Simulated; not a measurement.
**Ga3Se: a test of stability by relaxation**

The task, for Ga3Se: relax the cell and break the symmetry and see whether a relaxation comes back.

Program: an electronic-structure code. Level of theory: DFT PBE, scalar-relativistic, plane waves, PAW. These are calculated values, not measurements.

### Step 1. The system as given

The structure is cubic, space group Pm-3m (No. 221). Conventional cell: a = 4.432 Å, b = 4.432 Å, c = 4.432 Å, α = 90.00°, β = 90.00°, γ = 90.00°. Ga (site symmetry 4/mmm) is surrounded by 8 Ga at 3.13 Å and 4 Se at 3.13 Å. Se (site symmetry m-3m) has 12 Ga at 3.13 Å in its first shell of neighbours.

As a file:

```cif
data_structure
_symmetry_space_group_name_H-M 'P 1'
_symmetry_Int_Tables_number 1
_cell_length_a 4.4325
_cell_length_b 4.4325
_cell_length_c 4.4325
_cell_angle_alpha 90.000
_cell_angle_beta 90.000
_cell_angle_gamma 90.000
_cell_volume 87.08
loop_
_atom_site_label
_atom_site_type_symbol
_atom_site_fract_x
_atom_site_fract_y
_atom_site_fract_z
_atom_site_occupancy
Ga1 Ga 0.00000 0.50000 0.50000 1
Ga2 Ga 0.50000 0.00000 0.50000 1
Ga3 Ga 0.50000 0.50000 0.00000 1
Se1 Se 0.00000 0.00000 0.00000 1
```

Source of the structure: the Materials Project (structure only).

### Step 2. Probe: one point at the start

Contents of input.yaml:

```yaml
crystal:
  lattice:
    - [4.432465, 0.0, 0.0]
    - [0.0, 4.432465, 0.0]
    - [0.0, 0.0, 4.432465]
  atoms:
    - { symbol: Ga, position: [0.0, 0.5, 0.5] }
    - { symbol: Ga, position: [0.5, 0.0, 0.5] }
    - { symbol: Ga, position: [0.5, 0.5, 0.0] }
    - { symbol: Se, position: [0.0, 0.0, 0.0] }
basis:
  ecutwfc: 420
kpoints:
  mp_grid: { grid: [4, 4, 4] }
hamiltonian:
  xc: pbe
scf:
  occupations: { method: gaussian, width: 0.1 }
output:
  forces: true
  stress: true
  eigenvalues: true
```

Run with:

```sh
> dft run input.yaml --threads 2 --pin off --max-ram 5120MiB --backend cpu --events-out ev --progress --plain --runs-dir out
```

Output, shortened:

```text
Warning: RAYON_NUM_THREADS=2 ignored (pool sized by the plan → 2); use --threads N
[...]
Pseudopotentials: kind: paw
Pseudopotential: Ga, paw, valence charge 13, recommended cutoff 420 eV (normal), Ga.paw
Pseudopotential: Se, paw, valence charge 16, recommended cutoff 420 eV (normal), Se.paw
Functional definition: PBE
[...]
Crystal: 4 atoms, lattice volume = 87.084 Å³
Basis set: ecut = 420 eV, 1743 PW (Γ), exchange–correlation on 60×60×60 points (8 copies of the dense FFT grid, shifted against one another)
Bands: 33, of which v1, the nominal top of the filled ones, is band 28 counted from 1 (27 counted from 0)
Symmetry: 48 space group operations
Space group: Pm-3m (ITA 221), of the structure as read, at distance tolerance 4.4e-5 Å
k-points: 10 of 64
[...]
SCF iter   1: F=—  HF=-16818.275841 eV  |F-HF|=—  |Δ(HF+E_count)|=         —  Δρ=1.14e-3  dr2=1.94e-3  ethr=1.77e-3  ⟨swp⟩=6.0  Hψ=1203  notcnv=0
[...]
SCF iter   6: F=-16818.274545 eV  HF=-16818.274545 eV  |F-HF|=8.90e-9  |Δ(HF+E_count)|=   5.60e-8  Δρ=9.84e-6  dr2=6.82e-8  ethr=1.82e-10  ⟨swp⟩=5.7  Hψ=1556  notcnv=0
[...]
SCF converged after 6 iterations
Free energy (F): -16818.274545 eV
[...]
E sigma→0 (E₀):  -16818.269688 eV
Entropy (-TS):   -0.009715 eV (-2.429 meV/atom)
Fermi energy:    8.686182 eV
[...]
--- Forces (eV/Å), atoms counted from 1 ---
  atom   1  Ga     0.00000000     0.00000000    -0.00000000
  atom   2  Ga     0.00000000    -0.00000000    -0.00000000
  atom   3  Ga     0.00000000    -0.00000000     0.00000000
  atom   4  Se    -0.00000000    -0.00000000    -0.00000000
[...]
--- Stress (GPa, compression-positive) ---
       -0.145171      -0.000000       0.000000
        0.000000      -0.145171      -0.000000
        0.000000       0.000000      -0.145171
  P = ⅓ Tr σ = -0.1452 GPa (-1.452 kbar)
--- Band table (eV; the first three rows and the last of 10) ---
[...]
```

Wall time 2.4 s (2 threads of Oxide Virtual Turin-like (Zen 5), shared host); peak memory 0.39 GiB.

From the probe: pressure -0.1 GPa, largest force 0.00 eV/Å, gap on this mesh none (metal). The gap decides the next run's mesh: 10×10×10 points.

### Step 3. Relaxing cell and atoms

Changes to input.yaml since step 2:

```diff
@@ -13,3 +13,3 @@
 kpoints:
-  mp_grid: { grid: [4, 4, 4] }
+  mp_grid: { grid: [10, 10, 10] }
 hamiltonian:
@@ -22 +22,6 @@
   eigenvalues: true
+relax:
+  adjacent_minimum: "off"
+  f_tol: 0.005
+  max_steps: 80
+  cell: { stress_tol: 0.05 }
```

Run with:

```sh
> dft run input.yaml --threads 2 --pin off --max-ram 5120MiB --backend cpu --events-out ev --progress --plain --runs-dir out
```

Output, shortened:

```text
Warning: RAYON_NUM_THREADS=2 ignored (pool sized by the plan → 2); use --threads N
[...]
[... 4 set-up lines as earlier in the session ...]
[...]
Crystal: 4 atoms, lattice volume = 87.084 Å³
Basis set: ecut = 420 eV, 1743 PW (Γ), exchange–correlation on 60×60×60 points (8 copies of the dense FFT grid, shifted against one another)
Bands: 33, of which v1, the nominal top of the filled ones, is band 28 counted from 1 (27 counted from 0)
[... 2 set-up lines as earlier in the session ...]
k-points: 56 of 1000
[...]
SCF iter   1: F=—  HF=-16818.325530 eV  |F-HF|=—  |Δ(HF+E_count)|=         —  Δρ=1.04e-3  dr2=1.78e-3  ethr=1.77e-3  ⟨swp⟩=6.2  Hψ=6729  notcnv=0
[...]
        0.004911       0.000000      -0.000000
        0.000000       0.004911      -0.000000
       -0.000000      -0.000000       0.004911
  P = ⅓ Tr σ = 0.0049 GPa (0.049 kbar)
--- Band table (eV; the first three rows and the last of 56) ---
[...]
--- Relaxed structure (3 steps of the walk, 3 accepted, 1 SCFs on fresh bases) ---
  F+E_penalty+E_count = -16818.32683940 eV   max|allowed force component| = 3.047e-29 eV/Å   (the final SCF, on the basis selected at the relaxed cell)
  cell:  # Å, volume = 85.6743 Å³
    - [4.408426296485592, -3.85687533133798e-34, 6.419766481290786e-35]
    - [-3.85687533133798e-34, 4.408426296485592, 0.0]
    - [6.419766481290786e-35, 0.0, 4.408426296485592]
  atoms:
    - { symbol: Ga, position: [8.690107849179976e-35, 0.49999999999999994, 0.49999999999999994] }
    - { symbol: Ga, position: [0.49999999999999994, -1.8104391353013875e-36, 0.49999999999999994] }
    - { symbol: Ga, position: [0.49999999999999994, 0.49999999999999994, 2.534614789346903e-35] }
    - { symbol: Se, position: [4.3450539246156747e-35, 1.9914830487750435e-35, -1.8104391352483531e-35] }
```

Wall time 13 s (2 threads of Oxide Virtual Turin-like (Zen 5), shared host); peak memory 0.49 GiB.

Step by step:

| step | energy from step 1 (eV/cell) | largest force component (eV/Å) | pressure (GPa) | volume (Å³) |
| --- | --- | --- | --- | --- |
| 1 | 0.0000 | 0.0000 | -0.61 | 87.08 |
| 2 | -0.0029 | 0.0000 | -0.07 | 85.83 |
| 3 | -0.0029 | 0.0000 | 0.00 | 85.67 |
| 4 | -0.0027 | 0.0000 | 0.00 | 85.67 |

Step 1 is the start. Step 4 repeats the geometry before it on a plane-wave basis chosen anew for that cell, so its energy need not be comparable with the rows above.

|  | before | after | change |
| --- | --- | --- | --- |
| a (Å) | 4.432 | 4.408 | -0.5 % |
| b (Å) | 4.432 | 4.408 | -0.5 % |
| c (Å) | 4.432 | 4.408 | -0.5 % |
| volume (Å³/atom) | 21.77 | 21.42 | -1.6 % |
| shortest distance (Å) | 3.134 | 3.117 | -0.5 % |
| space group (0.01 Å) | Pm-3m | Pm-3m | same |

Forces and stress were held to the start's 48 operations: a distortion of lower symmetry was not tested.

### Step 4. The reference: the undisturbed cell on the scan's mesh

Contents of input.yaml:

```yaml
crystal:
  lattice:
    - [-4.4084262965, 0.0, 0.0]
    - [0.0, 4.4084262965, 4.4084262965]
    - [0.0, 4.4084262965, -4.4084262965]
  atoms:
    - { symbol: Ga, position: [1.0, 0.5, 0.0] }
    - { symbol: Ga, position: [1.0, 0.0, 0.5] }
    - { symbol: Ga, position: [0.5, 0.75, 0.25] }
    - { symbol: Ga, position: [0.5, 0.25, 0.75] }
    - { symbol: Ga, position: [0.5, 0.25, 0.25] }
    - { symbol: Ga, position: [0.5, 0.75, 0.75] }
    - { symbol: Se, position: [1.0, 0.5, 0.5] }
    - { symbol: Se, position: [1.0, 0.0, 0.0] }
basis:
  ecutwfc: 420
kpoints:
  mp_grid: { grid: [8, 6, 6] }
hamiltonian:
  xc: pbe
scf:
  occupations: { method: gaussian, width: 0.15 }
output:
  forces: true
  stress: true
  eigenvalues: true
```

Run with:

```sh
> dft run input.yaml --threads 2 --pin off --max-ram 5120MiB --backend cpu --events-out ev --progress --plain --runs-dir out
```

Output, shortened:

```text
Warning: RAYON_NUM_THREADS=2 ignored (pool sized by the plan → 2); use --threads N
[...]
[... 4 set-up lines as earlier in the session ...]
[...]
Crystal: 8 atoms, lattice volume = 171.349 Å³
Basis set: ecut = 420 eV, 3395 PW (Γ), exchange–correlation on 60×90×90 points (8 copies of the dense FFT grid, shifted against one another)
Bands: 66, of which v1, the nominal top of the filled ones, is band 55 counted from 1 (54 counted from 0)
Symmetry: 32 space group operations
Space group: Pm-3m (ITA 221), of the structure as read, at distance tolerance 5.6e-5 Å
k-points: 50 of 288
[...]
SCF iter   1: F=—  HF=-33636.678527 eV  |F-HF|=—  |Δ(HF+E_count)|=         —  Δρ=1.17e-3  dr2=3.99e-3  ethr=1.77e-3  ⟨swp⟩=5.7  Hψ=11175  notcnv=0
[...]
SCF converged after 8 iterations
Free energy (F): -33636.675327 eV
[...]
E sigma→0 (E₀):  -33636.659339 eV
Entropy (-TS):   -0.031977 eV (-3.997 meV/atom)
Fermi energy:    8.897869 eV
[...]
--- Forces (eV/Å), atoms counted from 1 ---
  atom   1  Ga     0.00000000    -0.00000000     0.00000000
  atom   2  Ga     0.00000000    -0.00000000     0.00000000
  atom   3  Ga     0.00000000     0.00000000     0.00000000
  atom   4  Ga     0.00000000     0.00000000     0.00000000
  atom   5  Ga     0.00000000     0.00000000     0.00000000
  atom   6  Ga     0.00000000     0.00000000     0.00000000
  atom   7  Se     0.00000000    -0.00000000     0.00000000
  atom   8  Se     0.00000000     0.00000000     0.00000000
[...]
--- Stress (GPa, compression-positive) ---
       -0.098848       0.000000      -0.000000
        0.000000      -0.069701       0.000000
       -0.000000       0.000000      -0.069701
  P = ⅓ Tr σ = -0.0794 GPa (-0.794 kbar)
--- Band table (eV; the first three rows and the last of 50) ---
[...]
```

Run time: 15 s. Hardware: 2 threads of Oxide Virtual Turin-like (Zen 5), shared host; peak memory 0.77 GiB.

The cell is repeated 2 times, 8 atoms in all. Reference values: F = -33636.6753 eV; pressure -0.08 GPa; largest force 0.000 eV/Å; gap on the mesh none (metal).

### Step 5. Breaking the symmetry

All atoms moved at random, sigma 0.25 Å a component. Displacements in the unstrained cell, with the mean shift removed:

| atom | ux (Å) | uy (Å) | uz (Å) |
| --- | --- | --- | --- |
| Ga1 | 0.062 | 0.034 | -0.090 |
| Ga2 | 0.401 | -0.316 | 0.256 |
| Ga3 | -0.174 | 0.378 | -0.328 |
| Ga4 | -0.564 | -0.113 | 0.162 |
| Ga5 | 0.268 | -0.138 | 0.295 |
| Ga6 | 0.056 | -0.057 | -0.056 |
| Se7 | -0.232 | 0.098 | -0.198 |
| Se8 | 0.183 | 0.114 | -0.041 |

### Step 6. The disturbed cell, one point

Contents of input.yaml:

```yaml
crystal:
  lattice:
    - [-4.4084262965, 0.0, 0.0]
    - [0.0, 4.4084262965, 4.4084262965]
    - [0.0, 4.4084262965, -4.4084262965]
  atoms:
    - { symbol: Ga, position: [0.9859255201, 0.4935986084, 0.0140148377] }
    - { symbol: Ga, position: [0.9089297569, -0.0067379087, 0.435148537] }
    - { symbol: Ga, position: [0.5394998483, 0.7556976609, 0.3301102789] }
    - { symbol: Ga, position: [0.6280065971, 0.2554982796, 0.7188301243] }
    - { symbol: Ga, position: [0.4392217448, 0.2678551426, 0.2009332621] }
    - { symbol: Ga, position: [0.4872892462, 0.7371418521, 0.7498228941] }
    - { symbol: Se, position: [1.0525439654, 0.4886357559, 0.5335390707] }
    - { symbol: Se, position: [0.9585833212, 0.0083106092, 0.0176009952] }
basis:
  ecutwfc: 420
kpoints:
  mp_grid: { grid: [8, 6, 6] }
hamiltonian:
  xc: pbe
scf:
  occupations: { method: gaussian, width: 0.15 }
output:
  forces: true
  stress: true
  eigenvalues: true
```

Run with:

```sh
> dft run input.yaml --threads 2 --pin off --max-ram 5120MiB --backend cpu --events-out ev --progress --plain --runs-dir out
```

Output, shortened:

```text
Warning: RAYON_NUM_THREADS=2 ignored (pool sized by the plan → 2); use --threads N
[...]
[... 4 set-up lines as earlier in the session ...]
[...]
Crystal: 8 atoms, lattice volume = 171.349 Å³
Basis set: ecut = 420 eV, 3395 PW (Γ), exchange–correlation on 60×90×90 points (8 copies of the dense FFT grid, shifted against one another)
Bands: 66, of which v1, the nominal top of the filled ones, is band 55 counted from 1 (54 counted from 0)
Symmetry: 1 space group operations
Space group: P1 (ITA 1), of the structure as read, at distance tolerance 5.6e-5 Å
k-points: 148 of 288 (time reversal used)
[...]
SCF converged after 8 iterations
Free energy (F): -33635.650724 eV
[...]
E sigma→0 (E₀):  -33635.629478 eV
Entropy (-TS):   -0.042492 eV (-5.312 meV/atom)
Fermi energy:    8.861100 eV
[...]
--- Forces (eV/Å), atoms counted from 1 ---
  atom   1  Ga     0.08181281     0.33687546     0.25349662
  atom   2  Ga    -1.75690518     1.58082963     0.38124501
  atom   3  Ga     1.69612470    -1.95939387    -0.22432169
  atom   4  Ga     0.66679347    -0.12742513    -0.19186593
  atom   5  Ga    -0.11899265     0.13354803    -0.09384767
  atom   6  Ga     0.07291385     0.73090539    -0.53336735
  atom   7  Se    -0.13020679    -0.20873629     0.24339160
  atom   8  Se    -0.51150225    -0.48659996     0.16528749
[...]
--- Stress (GPa, compression-positive) ---
        3.846834      -2.488452      -1.737900
       -2.488452       3.788723      -0.088772
       -1.737900      -0.088772       3.160964
  P = ⅓ Tr σ = 3.5988 GPa (35.988 kbar)
--- Band table (eV; the first three rows and the last of 148) ---
[...]
```

It took 86 s on 2 threads of Oxide Virtual Turin-like (Zen 5), shared host; peak memory 1.3 GiB.

[end of part 1 of 2]
